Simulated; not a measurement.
# Ge7I: one candidate of a structure search, part 3 of 3

The task: take a trial cell of Ge7I to zero force and stress.

DFT PBE, scalar-relativistic, plane waves, PAW.

## Step 4: Changed: mp_grid.grid [10, 10, 10]

Contents of input.yaml:

```yaml
crystal:
  lattice:
    - [0.0, 4.4251546054, 4.4251546054]
    - [4.4251546054, 0.0, 4.4251546054]
    - [4.4251546054, 4.4251546054, 0.0]
  atoms:
    - { symbol: Ge, position: [0.5, 0.5, 0.5] }
    - { symbol: Ge, position: [0.0, 0.0, 0.5] }
    - { symbol: Ge, position: [0.5, 0.0, 0.5] }
    - { symbol: Ge, position: [0.0, 0.5, 0.5] }
    - { symbol: Ge, position: [0.5, 0.5, 0.0] }
    - { symbol: Ge, position: [0.0, 0.5, 0.0] }
    - { symbol: Ge, position: [0.5, 0.0, 0.0] }
    - { symbol: I, position: [0.0, 0.0, 0.0] }
basis:
  ecutwfc: 420
kpoints:
  mp_grid: { grid: [10, 10, 10] }
hamiltonian:
  xc: pbe
scf:
  occupations: { method: gaussian, width: 0.1 }
output:
  forces: true
  eigenvalues: true
  stress: true
```

Launch:

```sh
$ dft run input.yaml --threads 1 --pin off --max-ram 2048MiB --backend cpu --events-out ev --progress --plain --runs-dir out
```

The log of the run (excerpt; [...] marks lines left out):

```text
Warning: RAYON_NUM_THREADS=1 ignored (pool sized by the plan → 1); use --threads N
[...]
Pseudopotentials: kind: paw
Pseudopotential: Ge, paw, valence charge 14, recommended cutoff 420 eV (normal), Ge.paw
Pseudopotential: I, paw, valence charge 17, recommended cutoff 420 eV (normal), I.paw
Functional definition: PBE
[...]
Crystal: 8 atoms, lattice volume = 173.307 Å³
[...]
  atom   5  Ge     0.00000000    -0.00000000    -0.00000000
  atom   6  Ge     0.00000000    -0.00000000     0.00000000
  atom   7  Ge     0.00000000    -0.00000000     0.00000000
  atom   8  I     -0.00000000     0.00000000     0.00000000
[...]
--- Stress (GPa, compression-positive) ---
        0.150936      -0.000000      -0.000000
       -0.000000       0.150936      -0.000000
       -0.000000      -0.000000       0.150936
  P = ⅓ Tr σ = 0.1509 GPa (1.509 kbar)
--- Band table (eV; the first three rows and the last of 47) ---
[...]
```

It took 31 s on 1 thread of Arm Neoverse V1, shared host; peak memory 0.68 GiB.

| run | ending | energy change | pressure (GPa) | gap (eV) | force (eV/Å) | cycles | time |
| --- | --- | --- | --- | --- | --- | --- | --- |
| step 3 | converged | 0 | 0.0 | 0.00 | 0.00 | - | 2.2 min |
| variant | converged | 0.0 meV/atom | 0.2 | 0.00 | 0.00 | 7 | 31 s |

Changing the k-point mesh hardly moves the energy: 0.0 meV/atom.

## Step 5: Outcome

This closing draws on all 3 parts. Changes of volume or cell count from the first structure of part 1.

```
                              quantity                                                                      value
symmetry at the end (tolerance 0.05 Å)                                                space group Fm-3m (No. 225)
                     conventional cell  a = 8.850 Å, b = 8.850 Å, c = 8.850 Å, α = 90.00°, β = 90.00°, γ = 90.00°
                                volume                                                              21.66 Å³/atom
              energy over the elements                                                              +0.49 eV/atom
                       gap on the mesh                                                               none (metal)
```

What this shows: The space group Fm-3m (No. 225) is kept, and the volume per atom shrinks by 5.7 % from the first guess. With a positive formation energy it can't be a ground state. No finished test with a distortion of lower symmetry is shown, so the end may be a saddle point. Spin-orbit coupling is left out for I. Spin polarisation is off in the runs that give these values; a magnetic solution could lie lower.
